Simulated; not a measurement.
# Al5Cu: what a guessed cell relaxes into, part 3 of 3

Where does this trial cell of Al5Cu go when cell and atoms are let free?

DFT PBE, scalar-relativistic, plane waves, PAW.

### Step 4. Relaxation on the finer mesh

The end of the coarse run is made exact in the group found at a tolerance of 0.06 Å and reduced to its primitive cell.

File input.yaml:

```yaml
crystal:
  lattice:
    - [2.8607094576, 0.0, 0.0]
    - [-1.4303547288, 2.4774470632, 0.0]
    - [0.0, 0.0, 13.40083784]
  atoms:
    - { symbol: Al, position: [0.3333333333, 0.6666666667, 0.6507417784] }
    - { symbol: Al, position: [0.3333333333, 0.6666666667, 0.0] }
    - { symbol: Al, position: [0.3333333333, 0.6666666667, 0.3492582216] }
    - { symbol: Al, position: [0.6666666667, 0.3333333333, 0.8227866015] }
    - { symbol: Al, position: [0.6666666667, 0.3333333333, 0.1772133985] }
    - { symbol: Cu, position: [0.6666666667, 0.3333333333, 0.5] }
basis:
  ecutwfc: 420
kpoints:
  mp_grid: { grid: [18, 18, 4] }
hamiltonian:
  xc: pbe
scf:
  occupations: { method: gaussian, width: 0.1 }
output:
  forces: true
  stress: true
  eigenvalues: true
relax:
  adjacent_minimum: "off"
  f_tol: 0.01
  max_steps: 80
  cell: { stress_tol: 0.05 }
```

On the command line:

```console
$ dft run input.yaml --threads 1 --pin off --max-ram 2560MiB --backend cpu --events-out ev --progress --plain --runs-dir out
```

Output:

```text
Warning: RAYON_NUM_THREADS=1 ignored (pool sized by the plan → 1); use --threads N
Engine: dft, aarch64-unknown-linux-gnu
Pseudopotentials: kind: paw
Pseudopotential: Al, paw, valence charge 3, recommended cutoff 420 eV (normal), Al.paw
Pseudopotential: Cu, paw, valence charge 19, recommended cutoff 420 eV (normal), Cu.paw
Functional definition: PBE
  parameter kappa = 0.804
  parameter beta = 0.06672455060314922
  exchange = pbe_x(kappa = kappa, mu = beta*pi^2/3)
  correlation = pbe_c(beta = beta)
Crystal: 6 atoms, lattice volume = 94.975 Å³
Basis set: ecut = 420 eV, 1881 PW (Γ), exchange–correlation on 40×40×180 points (8 copies of the dense FFT grid, shifted against one another)
Bands: 23, of which v1, the nominal top of the filled ones, is band 17 counted from 1 (16 counted from 0)
Symmetry: 12 space group operations
Space group: P-6m2 (ITA 187), of the structure as read, at distance tolerance 4.6e-5 Å
k-points: 111 of 1296 (time reversal used)
Non-local potential: Al, projectors of the file, l = 0: 2, l = 1: 2, l = 2: 1
Non-local potential: Cu, projectors of the file, l = 0: 3, l = 1: 2, l = 2: 3, l = 3: 1
PAW form: soft (Blöchl's): semilocal exchange-correlation on the pseudo side does not see the compensation charge
PAW one-centre angular grid: Al, 110 points (default); XC on 64 Gauss nodes
PAW one-centre angular grid: Cu, 590 points (default); XC on 64 Gauss nodes
Initial density: superposition of atomic densities (neutral atoms: chi_scale 0, normalization atom), corrected by the library's trained network
Initial wavefunctions: pseudopotential atomic-orbital guess
Functional: x = pbe(κ = 0.804, μ = 0.2195149727645171), c = pbe(β = 0.06672455060314922)
SCF iter   1: F=—  HF=-9312.686684 eV  |F-HF|=—  |Δ(HF+E_count)|=         —  Δρ=1.64e-3  dr2=7.33e-3  ethr=1.77e-3  ⟨swp⟩=7.2  Hψ=13907  notcnv=0  defer=5
preconditioner: auto → none  [metal: Δε(μ)=0.005 eV  Ē_g=7.063 eV  σ=0.100 eV  W_gap=0.03  n_scr=8 (ndim 8)  ℏωp=19.4 eV  f_vac=0.000  D(μ)=2.41/eV (n_scr^D=8)  sad-step TF]
SCF iter   2: F=—  HF=-9312.686544 eV  |F-HF|=—  |Δ(HF+E_count)|=   1.39e-4  Δρ=1.19e-3  dr2=4.73e-3  ethr=2.16e-5  ⟨swp⟩=1.5  Hψ=3515  notcnv=0  defer=5
SCF iter   3: F=—  HF=-9312.686420 eV  |F-HF|=—  |Δ(HF+E_count)|=   1.24e-4  Δρ=1.19e-3  dr2=2.61e-3  ethr=1.39e-5  ⟨swp⟩=2.2  Hψ=3475  notcnv=0  defer=5
SCF iter   4: F=—  HF=-9312.686147 eV  |F-HF|=—  |Δ(HF+E_count)|=   2.73e-4  Δρ=1.37e-4  dr2=3.90e-5  ethr=7.67e-6  ⟨swp⟩=2.2  Hψ=3338  notcnv=0  defer=5
SCF iter   5: F=—  HF=-9312.686183 eV  |F-HF|=—  |Δ(HF+E_count)|=   3.53e-5  Δρ=5.53e-5  dr2=4.44e-6  ethr=1.15e-7  ⟨swp⟩=2.0  Hψ=3090  notcnv=0  defer=5
SCF iter   6: F=—  HF=-9312.686183 eV  |F-HF|=—  |Δ(HF+E_count)|=   2.44e-7  Δρ=1.96e-5  dr2=2.49e-7  ethr=1.31e-8  ⟨swp⟩=1.6  Hψ=2734  notcnv=0  defer=5
SCF iter   7: F=-9312.686183 eV  HF=-9312.686183 eV  |F-HF|=3.36e-8  |Δ(HF+E_count)|=   1.39e-7  Δρ=9.69e-6  dr2=6.83e-8  ethr=2.94e-10  ⟨swp⟩=6.7  Hψ=10228  notcnv=0
SCF 1 converged in 7 iterations: F = -9312.686183 eV  dr2 = 6.83e-8
relax step   1: F+E_penalty+E_count = -9312.68618303 eV  Δ(F+E_penalty+E_count) = +0.000e0 eV  max|allowed force component| = 1.369e-1 eV/Å  Δτ_max = 0.0000 Å  P = -0.695 GPa  Ω = 94.975 Å³  (7 SCF iters, dr2 threshold 1.00e-7 eV, accepted)
Crystal: 6 atoms, lattice volume = 93.946 Å³
Basis set: ecut = 420 eV, 1857 PW (Γ), exchange–correlation on 40×40×180 points (8 copies of the dense FFT grid, shifted against one another)
Initial density: handed on by an earlier stage of this run
Initial wavefunctions: those handed on with the density
iter 1 solved again at ethr=2.54e-4 eV; its pass at ethr=3.10e-3 eV (dr2=8.65e-2 eV) is discarded
SCF iter   1: F=—  HF=-9312.703451 eV  |F-HF|=—  |Δ(HF+E_count)|=         —  Δρ=3.72e-3  dr2=8.67e-2  ethr=2.54e-4  ⟨swp⟩=1.1  Hψ=15774  notcnv=0
preconditioner: auto → none  [metal: Δε(μ)=0.048 eV  Ē_g=7.097 eV  σ=0.100 eV  W_gap=0.26  n_scr=8 (ndim 8)  ℏωp=19.5 eV  f_vac=0.000  D(μ)=2.14/eV (n_scr^D=8)]
SCF iter   2: F=—  HF=-9312.702802 eV  |F-HF|=—  |Δ(HF+E_count)|=   6.48e-4  Δρ=1.79e-3  dr2=7.74e-2  ethr=2.54e-4  ⟨swp⟩=1.9  Hψ=2914  notcnv=0
SCF iter   3: F=—  HF=-9312.698201 eV  |F-HF|=—  |Δ(HF+E_count)|=   4.60e-3  Δρ=5.45e-4  dr2=2.08e-3  ethr=2.28e-4  ⟨swp⟩=1.2  Hψ=2637  notcnv=0
SCF iter   4: F=—  HF=-9312.698051 eV  |F-HF|=—  |Δ(HF+E_count)|=   1.49e-4  Δρ=3.72e-4  dr2=1.87e-4  ethr=6.11e-6  ⟨swp⟩=1.3  Hψ=2857  notcnv=0
SCF iter   5: F=—  HF=-9312.698045 eV  |F-HF|=—  |Δ(HF+E_count)|=   5.97e-6  Δρ=1.03e-4  dr2=7.75e-6  ethr=5.51e-7  ⟨swp⟩=2.0  Hψ=3438  notcnv=0
SCF iter   6: F=—  HF=-9312.698044 eV  |F-HF|=—  |Δ(HF+E_count)|=   1.35e-6  Δρ=3.78e-5  dr2=1.04e-6  ethr=2.28e-8  ⟨swp⟩=2.0  Hψ=3614  notcnv=0
SCF iter   7: F=-9312.698044 eV  HF=-9312.698044 eV  |F-HF|=1.55e-8  |Δ(HF+E_count)|=   1.27e-8  Δρ=6.87e-6  dr2=4.44e-8  ethr=1.76e-9  ⟨swp⟩=5.3  Hψ=9158  notcnv=0
SCF 2 converged in 7 iterations: F = -9312.698044 eV  dr2 = 4.44e-8
relax step   2: F+E_penalty+E_count = -9312.69804392 eV  Δ(F+E_penalty+E_count) = -1.186e-2 eV  max|allowed force component| = 4.061e-2 eV/Å  Δτ_max = 0.0315 Å  P = +0.159 GPa  Ω = 93.946 Å³  energy of the carried Pulay correction = +4.544e-4 eV  (7 SCF iters, dr2 threshold 6.00e-7 eV, accepted)
Crystal: 6 atoms, lattice volume = 94.089 Å³
iter 1 solved again at ethr=1.45e-5 eV; its pass at ethr=3.10e-3 eV (dr2=4.93e-3 eV) is discarded
SCF iter   1: F=—  HF=-9312.698730 eV  |F-HF|=—  |Δ(HF+E_count)|=         —  Δρ=7.05e-4  dr2=4.92e-3  ethr=1.45e-5  ⟨swp⟩=1.1  Hψ=12937  notcnv=0
preconditioner: auto → none  [metal: Δε(μ)=0.015 eV  Ē_g=7.126 eV  σ=0.100 eV  W_gap=0.08  n_scr=8 (ndim 8)  ℏωp=19.5 eV  f_vac=0.000  D(μ)=2.21/eV (n_scr^D=8)]
SCF iter   2: F=—  HF=-9312.698780 eV  |F-HF|=—  |Δ(HF+E_count)|=   5.06e-5  Δρ=4.58e-4  dr2=5.50e-3  ethr=1.45e-5  ⟨swp⟩=1.5  Hψ=2746  notcnv=0
SCF iter   3: F=—  HF=-9312.698457 eV  |F-HF|=—  |Δ(HF+E_count)|=   3.23e-4  Δρ=1.04e-4  dr2=1.95e-5  ethr=1.45e-5  ⟨swp⟩=1.2  Hψ=2600  notcnv=0
SCF iter   4: F=—  HF=-9312.698478 eV  |F-HF|=—  |Δ(HF+E_count)|=   2.10e-5  Δρ=7.25e-5  dr2=8.35e-6  ethr=5.74e-8  ⟨swp⟩=2.0  Hψ=3597  notcnv=0
SCF iter   5: F=—  HF=-9312.698476 eV  |F-HF|=—  |Δ(HF+E_count)|=   1.54e-6  Δρ=2.04e-5  dr2=3.35e-7  ethr=2.46e-8  ⟨swp⟩=2.1  Hψ=3451  notcnv=0
SCF iter   6: F=-9312.698476 eV  HF=-9312.698476 eV  |F-HF|=9.84e-9  |Δ(HF+E_count)|=   6.20e-8  Δρ=5.73e-6  dr2=2.77e-8  ethr=6.00e-10  ⟨swp⟩=4.7  Hψ=8129  notcnv=0
SCF 3 converged in 6 iterations: F = -9312.698476 eV  dr2 = 2.77e-8
relax step   3: F+E_penalty+E_count = -9312.69847619 eV  Δ(F+E_penalty+E_count) = -4.323e-4 eV  max|allowed force component| = 1.197e-2 eV/Å  Δτ_max = 0.0082 Å  P = +0.032 GPa  Ω = 94.089 Å³  energy of the carried Pulay correction = +3.910e-4 eV  (6 SCF iters, dr2 threshold 2.04e-7 eV, accepted)
Crystal: 6 atoms, lattice volume = 94.096 Å³
iter 1 solved again at ethr=9.78e-8 eV; its pass at ethr=3.10e-3 eV (dr2=3.32e-5 eV) is discarded
SCF iter   1: F=—  HF=-9312.698506 eV  |F-HF|=—  |Δ(HF+E_count)|=         —  Δρ=1.42e-4  dr2=3.44e-5  ethr=9.78e-8  ⟨swp⟩=2.1  Hψ=14871  notcnv=0
preconditioner: auto → none  [metal: Δε(μ)=0.011 eV  Ē_g=7.117 eV  σ=0.100 eV  W_gap=0.06  n_scr=8 (ndim 8)  ℏωp=19.5 eV  f_vac=0.000  D(μ)=2.20/eV (n_scr^D=8)]
SCF iter   2: F=—  HF=-9312.698533 eV  |F-HF|=—  |Δ(HF+E_count)|=   2.70e-5  Δρ=9.77e-5  dr2=2.62e-5  ethr=9.78e-8  ⟨swp⟩=2.0  Hψ=3670  notcnv=0
SCF iter   3: F=—  HF=-9312.698526 eV  |F-HF|=—  |Δ(HF+E_count)|=   7.10e-6  Δρ=3.51e-5  dr2=1.90e-6  ethr=7.71e-8  ⟨swp⟩=2.0  Hψ=3561  notcnv=0
SCF iter   4: F=—  HF=-9312.698526 eV  |F-HF|=—  |Δ(HF+E_count)|=   7.28e-8  Δρ=1.40e-5  dr2=2.38e-6  ethr=5.58e-9  ⟨swp⟩=1.7  Hψ=2911  notcnv=0
iter 5 did not close the SCF: its close was put off for the readings that it lacked (scf_convergence_deferred on its scf_iter line)
SCF iter   5: F=-9312.698526 eV  HF=-9312.698526 eV  |F-HF|=1.35e-8  |Δ(HF+E_count)|=   1.70e-7  Δρ=3.07e-6  dr2=1.89e-8  ethr=5.58e-9  ⟨swp⟩=1.3  Hψ=2635  notcnv=0
SCF iter   6: F=-9312.698526 eV  HF=-9312.698526 eV  |F-HF|=3.27e-11  |Δ(HF+E_count)|=  4.62e-10  Δρ=9.18e-7  dr2=5.29e-10  ethr=5.57e-11  ⟨swp⟩=3.0  Hψ=7841  notcnv=0
SCF 4 converged in 6 iterations: F = -9312.698526 eV  dr2 = 5.29e-10
relax step   4: F+E_penalty+E_count = -9312.69852559 eV  Δ(F+E_penalty+E_count) = -4.941e-5 eV  max|allowed force component| = 8.850e-4 eV/Å  Δτ_max = 0.0019 Å  P = +0.011 GPa  Ω = 94.096 Å³  energy of the carried Pulay correction = +3.876e-4 eV  (6 SCF iters, dr2 threshold 3.00e-8 eV, accepted)
Basis set: ecut = 420 eV, 1857 PW (Γ), exchange–correlation on 40×40×192 points (8 copies of the dense FFT grid, shifted against one another)
Initial wavefunctions: pseudopotential atomic-orbital guess (no wavefunctions were taken with the density)
iter 1 solved again at ethr=1.46e-7 eV; its pass at ethr=3.10e-3 eV (dr2=4.98e-5 eV) is discarded
SCF iter   1: F=—  HF=-9312.698155 eV  |F-HF|=—  |Δ(HF+E_count)|=         —  Δρ=6.75e-5  dr2=1.18e-7  ethr=1.46e-7  ⟨swp⟩=3.0  Hψ=19964  notcnv=0
preconditioner: auto → none  [metal: Δε(μ)=0.011 eV  Ē_g=7.118 eV  σ=0.100 eV  W_gap=0.06  n_scr=8 (ndim 8)  ℏωp=19.5 eV  f_vac=0.000  D(μ)=2.20/eV (n_scr^D=8)]
SCF iter   2: F=—  HF=-9312.698177 eV  |F-HF|=—  |Δ(HF+E_count)|=   2.23e-5  Δρ=3.40e-5  dr2=4.60e-8  ethr=3.47e-10  ⟨swp⟩=2.0  Hψ=4071  notcnv=0
SCF iter   3: F=—  HF=-9312.698179 eV  |F-HF|=—  |Δ(HF+E_count)|=   1.83e-6  Δρ=9.02e-6  dr2=2.54e-8  ethr=1.35e-10  ⟨swp⟩=2.0  Hψ=3579  notcnv=0
SCF iter   4: F=—  HF=-9312.698179 eV  |F-HF|=—  |Δ(HF+E_count)|=   1.10e-7  Δρ=1.36e-6  dr2=4.85e-9  ethr=7.46e-11  ⟨swp⟩=2.0  Hψ=3602  notcnv=0
SCF iter   5: F=—  HF=-9312.698179 eV  |F-HF|=—  |Δ(HF+E_count)|=  9.28e-10  Δρ=5.18e-7  dr2=9.63e-11  ethr=1.43e-11  ⟨swp⟩=2.0  Hψ=3104  notcnv=0
SCF iter   6: F=-9312.698179 eV  HF=-9312.698179 eV  |F-HF|=3.64e-12  |Δ(HF+E_count)|=  3.29e-10  Δρ=1.80e-7  dr2=3.52e-11  ethr=1.00e-12  ⟨swp⟩=4.5  Hψ=7870  notcnv=0
SCF 5 converged in 6 iterations: F = -9312.698179 eV  dr2 = 3.52e-11
relax step   5: F+E_penalty+E_count = -9312.69817885 eV  Δ(F+E_penalty+E_count) = +3.467e-4 eV  max|allowed force component| = 8.527e-4 eV/Å  Δτ_max = 0.0000 Å  P = +0.007 GPa  Ω = 94.096 Å³  stress off target by 2.35e-2 GPa  SCF on the basis re-selected at this cell (its energy is not comparable with the rows above)  (6 SCF iters)
basis re-selected at this cell: Δ(F+E_penalty+E_count) = +3.467e-4 eV, ΔP = -0.005 GPa vs the last step (what re-selecting the basis moved, of the pressure what is left beyond the Pulay correction that the steps carried, after the strain that the cell walked since its last selection, with what the two solves' SCF thresholds leave and, on support functions, any second-order correction that the steps lacked; it is no measure of the basis error at this ecutwfc). The dense FFT grid was sized anew with the basis: this SCF ran on 20×20×96 points, the steps before it on 20×20×90, so part of this shift can come from that change (see relax.cell in the input reference). This SCF's stress stands 2.35e-2 GPa from its target on what of the cell is left free (relax.cell.stress_tol is 5.00e-2 GPa) and its largest allowed force component is 8.53e-4 eV/Å (relax.f_tol is 1.00e-2 eV/Å): within both
SCF converged after 6 iterations
Free energy (F): -9312.698179 eV
Harris-Foulkes:  -9312.698179 eV  (|F-HF|=3.64e-12)
Internal energy: -9312.687177 eV  (E = F + TS)
E sigma→0 (E₀):  -9312.692678 eV
Entropy (-TS):   -0.011002 eV (-1.834 meV/atom)
Fermi energy:    9.140447 eV
--- Per-component energies (eV) ---
  E_band       = -446.537849
  E_kinetic    = 413.846620
  E_local      = -11195.520643  (includes V_loc(G=0)·N_el)
  E_nonlocal   = 441.193641
  E_hartree    = 5312.283488
  E_xc         = -288.294481
  E_vxc        = -260.422668  (∫ρ·V_xc dr)
  E_paw        = -3999.567502  (= ΣΔE_a)
  E_vpaw       = -470.202290  (= ΣTr[D̂ρ^β])
  E_aug_tail   = 0.000263  (compensation charges beyond the density's cutoff)
  E_ewald      = 3.371438
  E_smearing   = -0.011002  (= −TS)
  E_closure    = -0.000000  (closes the sum)
  Σ components = -9312.698179   (vs F -9312.698179, Δ=0.00e0)
--- Forces (eV/Å), atoms counted from 1 ---
  atom   1  Al     0.00000000     0.00000000    -0.00014438
  atom   2  Al     0.00000000    -0.00000000     0.00000000
  atom   3  Al    -0.00000000     0.00000000     0.00014438
  atom   4  Al    -0.00000000     0.00000000     0.00085269
  atom   5  Al     0.00000000     0.00000000    -0.00085269
  atom   6  Cu     0.00000000    -0.00000000     0.00000000
  max |Σ_I F_I| component: 1.74e-16 eV/Å
--- Stress (GPa, compression-positive) ---
       -0.001704       0.000000      -0.000000
       -0.000000      -0.001704      -0.000000
       -0.000000      -0.000000       0.023475
  P = ⅓ Tr σ = 0.0067 GPa (0.067 kbar)
--- Band table (eV; the first three rows and the last of 111) ---
  k-point 0: bands = ["-104.1173", "-61.5925", "-61.4202", "-61.4202", "-1.9299", "-1.2596", "-0.9164", "1.1505", "1.5747", "4.5218", "5.0747", "5.7395", "5.7395", "6.0268", "6.0268", "6.3532", "10.5507", "11.4237", "17.1293", "17.8476", "20.1707", "20.1707", "20.4852"]
  k-point 1: bands = ["-104.1173", "-61.5925", "-61.4202", "-61.4202", "-1.8856", "-1.4665", "-0.6177", "0.6160", "2.2015", "3.9884", "5.1132", "5.7395", "5.7395", "6.0268", "6.0268", "6.9069", "9.5414", "12.5346", "15.7976", "19.1421", "20.1979", "20.1979", "20.4839"]
  k-point 2: bands = ["-104.1173", "-61.5925", "-61.4202", "-61.4202", "-1.8029", "-1.6371", "-0.2603", "0.1614", "2.9324", "3.2417", "5.1240", "5.7395", "5.7395", "6.0268", "6.0268", "7.6384", "8.6553", "13.7479", "14.5155", "20.1358", "20.2363", "20.2363", "20.4657"]
  k-point 110: bands = ["-104.1152", "-61.5897", "-61.4364", "-61.4362", "4.9163", "4.9331", "4.9756", "4.9857", "5.3179", "6.0379", "6.0927", "6.3578", "6.5216", "6.8444", "6.9478", "7.0884", "8.0863", "8.6393", "8.6938", "8.7428", "9.0550", "10.8475", "10.9884"]
--- Relaxed structure (4 steps of the walk, 4 accepted, 1 SCFs on fresh bases) ---
  F+E_penalty+E_count = -9312.69817885 eV   max|allowed force component| = 8.527e-4 eV/Å   (the final SCF, on the basis selected at the relaxed cell)
  cell:  # Å, volume = 94.0963 Å³
    - [2.835273847608949, -2.0609126324265091e-32, 1.5301598690029546e-20]
    - [-1.4176369238044746, 2.4554191787149997, -7.650799345015331e-21]
    - [7.167950670072664e-20, -3.0169478496607826e-33, 13.51611578197815]
  atoms:
    - { symbol: Al, position: [0.3333333333333333, 0.6666666666666666, 0.6503959774894659] }
    - { symbol: Al, position: [0.3333333333333333, 0.6666666666666666, -3.161516367043849e-34] }
    - { symbol: Al, position: [0.3333333333333333, 0.6666666666666666, 0.3496040225105338] }
    - { symbol: Al, position: [0.6666666666666666, 0.33333333333333326, 0.8245324701040666] }
    - { symbol: Al, position: [0.6666666666666666, 0.33333333333333326, 0.17546752989593342] }
    - { symbol: Cu, position: [0.6666666666666666, 0.33333333333333326, 0.5] }
```

It took 1.7 min on 1 thread of Arm Neoverse V2, shared host; peak memory 0.47 GiB.

The steps of the relaxation:

| step | energy from step 1 (eV/cell) | largest force component (eV/Å) | pressure (GPa) | volume (Å³) |
| --- | --- | --- | --- | --- |
| 1 | 0.0000 | 0.1369 | -0.70 | 94.98 |
| 2 | -0.0119 | 0.0406 | 0.16 | 93.95 |
| 3 | -0.0123 | 0.0120 | 0.03 | 94.09 |
| 4 | -0.0123 | 0.0009 | 0.01 | 94.10 |
| 5 | -0.0120 | 0.0009 | 0.01 | 94.10 |

Step 1 is the start. Step 5 repeats the geometry before it on a plane-wave basis chosen anew for that cell, so its energy need not be comparable with the rows above.

|  | before | after | change |
| --- | --- | --- | --- |
| a (Å) | 2.861 | 2.835 | -0.9 % |
| b (Å) | 2.861 | 2.835 | -0.9 % |
| c (Å) | 13.401 | 13.516 | +0.9 % |
| volume (Å³/atom) | 15.83 | 15.68 | -0.9 % |
| shortest distance (Å) | 2.609 | 2.610 | 0.0 % |
| space group (0.01 Å) | P-6m2 | P-6m2 | same |

The run keeps the 12 symmetry operations of the start, so it could not have lowered the symmetry.

### Step 5. Summary of results

This closing draws on all 3 parts. Changes of volume or cell count from the first structure of part 1.

| quantity | value |
| --- | --- |
| symmetry at the end (tolerance 0.05 Å) | space group P-6m2 (No. 187) |
| conventional cell | a = 2.835 Å, b = 2.835 Å, c = 13.516 Å, α = 90.00°, β = 90.00°, γ = 120.00° |
| volume | 15.68 Å³/atom |
| energy over the elements | 0.00 eV/atom |
| gap on the mesh | none (metal) |

The space group P-6m2 (No. 187) is kept, and the volume per atom grows by 3.5 % from the first guess. The formation energy of this structure is too near zero to say whether it is bound against the elements. No finished test with a distortion of lower symmetry is shown, so the end may be a saddle point.
